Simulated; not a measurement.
# C in [He] 2s2 2p2: an all-electron calculation

Wanted: eigenvalues, radial structure and energy terms of neutral carbon.

Method: Dirac Kohn-Sham, HCTH/407, spin-unpolarised, spherical densities, finite nucleus; open shells fill j = l - 1/2 first. Code: a radial shooting solver on a logarithmic mesh, Libxc functionals.

**What was measured.**

NIST reports: ionisation energy of C 11.2603 eV.

The results are compared with them further down.

## Step 1: Starting point

```
element            : carbon (Z = 6)
charge             : 0
electrons          : 6
configuration      : [He] 2s2 2p2
nuclear rms radius : 2.4702 fm
```

In the logs a row gives level, spin channel, occupation and eigenvalue; Etot, Ekin, Encl (electron-nucleus), Eh (Hartree) and Exc are energies, all in hartree; err is the last residual, it the number of iterations.

## Step 2: The calculation

Settings of this run:

```text
Z 6
configuration [He] 2s2 2p2 3s0 3p0 3d0
relativity Dirac
functional hcth_407
spin unpolarised
j_filling energy
nucleus finite rms 2.4702 fm
c 137.035999084
```

Launch:

```bash
python run_ks.py task.json out
```

The same process makes all the runs of this session.

Log:

```text
1s1/2   1   2.0000         -10.06280956
2s1/2   1   2.0000          -0.51724180
2p1/2   1   2.0000          -0.20032022
2p3/2   1   0.0000          -0.20000756
3s1/2   1   0.0000          -0.00911315
3p1/2   1   0.0000           0.00091417
3p3/2   1   0.0000           0.00091417
3d3/2   1   0.0000           0.00150646
3d5/2   1   0.0000           0.00150646
Etot -37.80553296689605
Ekin 37.62926678012479
Encl -88.00505940634693
Eh 17.691241559878314
Exc -5.120981900552223
err 6.524922624470208e-10
it 24
```

Run time: 0.19 s. Hardware: 1 thread of Intel Xeon Platinum 8259CL at 2.50GHz, shared host; peak memory 0.24 GiB.

Residual by iteration: 4.9e-01, 3.3e-01, 8.6e-03, 7.4e-03, 4.9e-03, 2.4e-03, 4.3e-03, 4.2e-03, 7.0e-04, 1.3e-03, 1.3e-03, 1.5e-03, 2.0e-03, 3.0e-04, 6.0e-04, 8.3e-05, 1.4e-05, 3.3e-06, 4.1e-07, 5.0e-07, 7.5e-08, 4.2e-09, 6.5e-10, 6.5e-10.

## Step 3: Shells

Radial moments (bohr):

| level | occupation | energy (eV) | <r> | outermost maximum (interpolated) | 90 % within | nodes |
| --- | --- | --- | --- | --- | --- | --- |
| 1s1/2 | 2 | -273.82 | 0.2701 | 0.174 | 0.484 | 0 |
| 2s1/2 | 2 | -14.075 | 1.564 | 1.21 | 2.50 | 1 |
| 2p1/2 | 2 | -5.451 | 1.812 | 1.21 | 3.17 | 0 |
| 2p3/2 | 0 | -5.442 | 1.814 | 1.21 | 3.17 | 0 |

The radial density on a logarithmic grid:

| r (bohr) | 4πr²ρ (e/bohr) |
| --- | --- |
| 0.00835 | 0.1016 |
| 0.0115 | 0.1854 |
| 0.0158 | 0.3336 |
| 0.0218 | 0.5887 |
| 0.0300 | 1.011 |
| 0.0413 | 1.675 |
| 0.0574 | 2.666 |
| 0.0790 | 3.911 |
| 0.109 | 5.221 |
| 0.150 | 6.131 |
| 0.206 | 6.058 |
| 0.284 | 4.765 |
| 0.391 | 2.881 |
| 0.539 | 1.643 |
| 0.742 | 1.667 |
| 1.02 | 2.260 |
| 1.42 | 2.251 |
| 1.95 | 1.456 |
| 2.69 | 0.5976 |
| 3.71 | 0.1677 |
| 5.10 | 0.02989 |
| 7.03 | 0.002376 |

Slater integrals of the outer shells (eV):

| integral | shells | value |
| --- | --- | --- |
| F0 | 2p1/2, 2p1/2 | 14.030 |
| F2 | 2p1/2, 2p1/2 | 6.220 |
| F0 | 2p1/2, 2s1/2 | 14.859 |
| G1 | 2p1/2, 2s1/2 | 9.072 |
| F0 | 2p1/2, 1s1/2 | 20.551 |
| G1 | 2p1/2, 1s1/2 | 1.764 |
| F0 | 2p1/2, 2p3/2 | 14.024 |
| F2 | 2p1/2, 2p3/2 | 6.218 |
| G0 | 2p1/2, 2p3/2 | 14.022 |
| G2 | 2p1/2, 2p3/2 | 6.217 |

X-ray form factor f at sin θ/λ (1/Å): 0.05: 5.74, 0.15: 4.30, 0.25: 2.96, 0.4: 1.95, 0.6: 1.53, 1: 1.11, 1.5: 0.66.

## Step 4: Results

| quantity | value |
| --- | --- |
| total energy | -37.80553 hartree |
| exchange-correlation share of it | 13.55 % |
| −T/E | 0.9953 |
| highest occupied level | 2p1/2, -5.451 eV |
| most extended occupied level | 2p1/2, <r> = 1.81 bohr |
| radius at density 0.001 e/bohr³ | 3.69 bohr |
| maxima of the radial density | 2 |
| ionisation energy, NIST | 11.260 (exp.) eV |

**Reading.** The radial density shows 2 maxima for 2 occupied principal shells. Minus the highest eigenvalue, 5.451 eV, is 48 % of the tabulated ionisation energy (11.260 eV); the potential of a semilocal functional falls off too fast, so its top eigenvalue is too shallow. Spin polarisation and multiplet splitting are left out.
